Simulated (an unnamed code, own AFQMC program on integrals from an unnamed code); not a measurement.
# TiF₂+ (doublet): AFQMC on the coupled-cluster ladder, def2-TZVP, part 2 of 2

unnamed code, Gaussian basis, and an in-house AFQMC program on its integrals; all values are calculated; def2-TZVP, frozen cores. The steps go on from the part before.

### Step 9. wB97M-V (unrestricted)

The input, in.yaml:

```yaml
crystal:
  periodic: [false, false, false]
  atoms:
    - {symbol: Ti, position_ang: [0.000000, 0.000000, 0.000000]}
    - {symbol: F, position_ang: [0.000000, 0.000000, -1.824800]}
    - {symbol: F, position_ang: [0.000000, 0.000000, 1.824800]}
basis:
  gaussian: {orbitals: def2-TZVP}
total_charge: 1
magnetization: {spin_polarized: true, initial_magnetization: 1}
hamiltonian: {xc: {name: wB97M-V}}
output: {orbitals: {seedname: orbitals}}
```

Run with:

```console
dft run in.yaml --threads 1 --pin off --events-out ev --progress --plain --max-ram 5632MiB --backend cpu
```

Log:

```text
Functional definition: wB97M-V
  name "wB97M-V"
  cite "Mardirossian & Head-Gordon, J. Chem. Phys. 144, 214110 (2016) doi:10.1063/1.4952647"
  cite "Becke, J. Chem. Phys. 107, 8554 (1997) doi:10.1063/1.475007"
  cite "Vydrov & Van Voorhis, J. Chem. Phys. 133, 244103 (2010) doi:10.1063/1.3521275"
  # Of w^i u^j: cxij and so on, Table III.
  parameter omega = 0.3/bohr
  parameter cx = 0.15
  parameter cx01 = 1.007
  parameter cx10 = 0.259
  parameter css00 = 0.443
  parameter css04 = -1.437
  parameter css10 = -4.535
  parameter css20 = -3.390
  parameter css43 = 4.278
  parameter cos00 = 1.000
  parameter cos10 = 1.358
  parameter cos20 = 2.924
  parameter cos21 = -8.812
  parameter cos60 = -1.390
  parameter cos61 = 9.142
  parameter b = 6.0
  parameter c = 0.01
  gx(w, u) = 1 - cx + cx01*u + cx10*w
  gss(w, u) = css00 + css04*u^4 + css10*w + css20*w^2 + css43*w^4*u^3
  gos(w, u) = cos00 + cos10*w + (cos20 + cos21*u)*w^2 + (cos60 + cos61*u)*w^6
  exchange = spin_sum(e_x_unif_sr(omega)*gx(b97_w, b97_u_x)) + cx*exact_x_sr(omega) + exact_x_lr(omega)
  correlation = spin_sum(e_c_pw_mod_same_spin*gss(b97_w, b97_u_same))
      + integral(e_c_pw_mod_opposite_spin*gos(b97_w_opposite, b97_u_opposite)) + vv10(b, c)
763 factors; their error is unknown
144 factors; integrals over basis functions are off by at most 3.0e-4 eV
mean field evaluation 1: about -28520.3199 eV, gradient 7.8e1 eV
mean field evaluation 2: about -27941.4335 eV, gradient 4.1e2 eV
mean field evaluation 4: about -28540.2880 eV, gradient 8.9e0 eV
mean field evaluation 8: about -28540.5971 eV, gradient 1.5e-1 eV
mean field evaluation 16: about -28542.7842 eV, gradient 1.2e-1 eV
mean field -28542.87244083 eV, -1048.9312151467 hartree, gradient 2.3e-5 eV, S^2 0.752642; 1 other end points of the search recorded, 0 dependent functions left out
reference -28542.87249495 eV, -1048.9312171357 hartree; 20, 19 occupied and 87, 88 virtual orbitals, 763 factors
Total energy: -28542.87249495 eV, -1048.9312171357 hartree
```

Run time: 13 s. Hardware: 1 thread of AMD EPYC 7R13 (Zen 3), shared host; peak memory 2 GiB.

From the report: ⟨S²⟩ of the determinant 0.753 (pure doublet: 0.75).

### Step 10. B2PLYP (unrestricted)

Edit in.yaml of step 9 so:

```diff
@@ -10,3 +10,3 @@
 magnetization: {spin_polarized: true, initial_magnetization: 1}
-hamiltonian: {xc: {name: wB97M-V}}
-output: {orbitals: {seedname: orbitals}}
+hamiltonian: {xc: {name: B2PLYP}}
+correlation: {electrons: outside_noble_gas}
```

Launched as before.

Log:

```text
Functional definition: B2PLYP
  name "B2PLYP"
  cite "Grimme, J. Chem. Phys. 124, 034108 (2006) doi:10.1063/1.2148954"
  cite "Becke, Phys. Rev. A 38, 3098 (1988) doi:10.1103/PhysRevA.38.3098"
  cite "Lee, Yang & Parr, Phys. Rev. B 37, 785 (1988) doi:10.1103/PhysRevB.37.785"
  parameter a = 0.53
  parameter c = 0.27
  exchange = (1 - a)*b88_x + a*exact_x
  correlation = (1 - c)*lyp_c + c*(mp2_os + mp2_ss)
820 factors; integrals over basis functions are off by at most 1.0e-3 eV
mean field evaluation 1: about -28510.5059 eV, gradient 7.5e1 eV
mean field evaluation 2: about -28510.5612 eV, gradient 7.5e1 eV
mean field evaluation 4: about -28524.8748 eV, gradient 3.8e1 eV
mean field evaluation 8: about -28528.6224 eV, gradient 5.1e-1 eV
mean field evaluation 16: about -28530.8120 eV, gradient 5.8e0 eV
mean field evaluation 32: about -28459.7364 eV, gradient 8.2e1 eV
mean field -28530.94779690 eV, -1048.4929925649 hartree, gradient 5.4e-6 eV, S^2 0.753228; 2 other end points of the search recorded, 0 dependent functions left out
11 core orbitals not correlated: weight in the atoms' cores, before any rotation towards them, 0.981 or more for the frozen orbitals, at most 0.016 for the correlated occupied ones
reference -28530.94792452 eV, -1048.4929972549 hartree; 9, 8 occupied and 87, 88 virtual orbitals, 820 factors
second order -20.01903783 eV of doubles, -0.00000000 eV of singles
Total energy: -28536.35306473 eV, -1048.6916324941 hartree
```

Run time: 7 s. Hardware: 1 thread of AMD EPYC 7R13 (Zen 3), shared host; peak memory 2 GiB.

From the report: ⟨S²⟩ of the determinant 0.753 (pure doublet: 0.75).

### Step 11. Phaseless AFQMC, CISD trial on UHF

It reads the integrals that the CCSD(T) run on this determinant wrote.

Run with:

```console
afqmc ham --method phaseless --trial cisd --walkers 1800 --populations 20 --least-time 60 --time-step 0.005 --steps-per-block 50 --equilibration-blocks 40 --max-blocks 4000 --target-error 0.00024 --factor-cut 1e-05 --start spin_pure --seed 6687 --release-times 0.24,0.51,0.99,1.5 --release-step 0.03 --release-every 4 --taylor-order 6
```

Log:

```text
orbitals 96  electrons 9 8  factors 726 of 820
reference energy -1047.23675583 Eh
CCSD correlation -0.57263393 Eh in 15 cycles, weight of the determinant in the CISD state 0.8709
energy of the start -1047.809420 Eh
 block  time / (1/Eh)  mean weight  energy / Eh
     1     0.250  1.0000  -1047.808817
     2     0.500  1.0007  -1047.817108
     3     0.750  0.9992  -1047.823765
     4     1.000  0.9992  -1047.824946
     5     1.250  1.0001  -1047.828214
     6     1.500  0.9997  -1047.827366
     7     1.750  0.9990  -1047.831201
     8     2.000  1.0011  -1047.834031
     9     2.250  0.9995  -1047.831310
    10     2.500  1.0002  -1047.836051
    11     2.750  1.0000  -1047.833596
    16     4.000  0.9997  -1047.834165
    21     5.250  0.9990  -1047.831951
    26     6.500  1.0009  -1047.837253
    31     7.750  1.0001  -1047.833198
    36     9.000  1.0004  -1047.830803
    41    10.250  0.9999  -1047.838601
    46    11.500  1.0009  -1047.831728
    51    12.750  0.9990  -1047.831411
    56    14.000  1.0006  -1047.836805
    61    15.250  0.9996  -1047.835757
    66    16.500  0.9998  -1047.834069
    71    17.750  0.9993  -1047.831092
    76    19.000  1.0011  -1047.831370
    81    20.250  1.0007  -1047.830061
    86    21.500  1.0010  -1047.828040
    91    22.750  1.0001  -1047.837548
    96    24.000  0.9998  -1047.835675
   101    25.250  1.0002  -1047.841461
   106    26.500  0.9995  -1047.832172
   111    27.750  1.0009  -1047.828509
   116    29.000  0.9994  -1047.832330
   121    30.250  1.0008  -1047.832263
   126    31.500  1.0000  -1047.830275
   131    32.750  1.0005  -1047.836321
   136    34.000  0.9999  -1047.832053
   141    35.250  1.0015  -1047.835397
   146    36.500  0.9998  -1047.830166
   151    37.750  0.9992  -1047.829839
   156    39.000  0.9992  -1047.839787
   161    40.250  1.0011  -1047.837815
   166    41.500  0.9997  -1047.839956
   171    42.750  0.9995  -1047.833051
   176    44.000  1.0004  -1047.840211
   181    45.250  1.0005  -1047.837070
   186    46.500  0.9999  -1047.831366
   191    47.750  0.9999  -1047.834339
   196    49.000  0.9998  -1047.838236
   201    50.250  1.0003  -1047.837135
   206    51.500  1.0010  -1047.828590
   211    52.750  1.0007  -1047.834740
   216    54.000  1.0010  -1047.824668
   221    55.250  1.0001  -1047.830797
   226    56.500  0.9994  -1047.833098
   231    57.750  1.0003  -1047.831203
   236    59.000  0.9997  -1047.831762
error from the spread of 20 populations
released: time / (1/Eh)  energy / Eh  error  mean overlap
  0.24  -1047.833073  0.001293  0.9939
  0.51  -1047.834366  0.000332  0.9906
  0.99  -1047.833333  0.002728  0.9716
  1.50  -1047.836110  0.001568  0.9705
energy -1047.833561 +/- 0.000458 Eh
```

Hardware: 1 × NVIDIA H100 80GB HBM3 with 2 threads of AMD EPYC 7R13 (Zen 3), shared host.

Energy -28513.0037 ± 0.0125 eV. Caveats: constraint bias not in the error; error above the target.

### Step 12. All levels side by side

On the UHF determinant, counted from CCSD(T) (a yardstick, not exact):

```tsv
level	energy (eV)	from CCSD(T) (meV)	statistical error (meV)
HF	-28496.7639	+16226.9	
MP2	-28512.5949	+395.9	
CCSD	-28512.3460	+644.7	
CCSD(T)	-28512.9907	0.0	
Phaseless AFQMC, CISD trial, step 0.005, 1800 walkers	-28513.0037	-13.0	12.5
```

The functionals' totals stand on their own zeros and serve differences with other points: PBE -28534.789 eV; r2SCAN -28542.778 eV; PBE0 -28535.000 eV; B3LYP -28546.153 eV; wB97M-V -28542.872 eV; B2PLYP -28536.353 eV.

### Step 13. Results

This closing draws on all 2 parts.

| quantity | value |
| --- | --- |
| Phaseless AFQMC, CISD trial on UHF from CCSD(T) | -13.0 ± 12.5 meV |

On UHF the phaseless walk with the CISD trial lies -13.0 meV from CCSD(T), within three error bars. Error bars are statistical and leave out the constraint, the time step and what remains of the start.
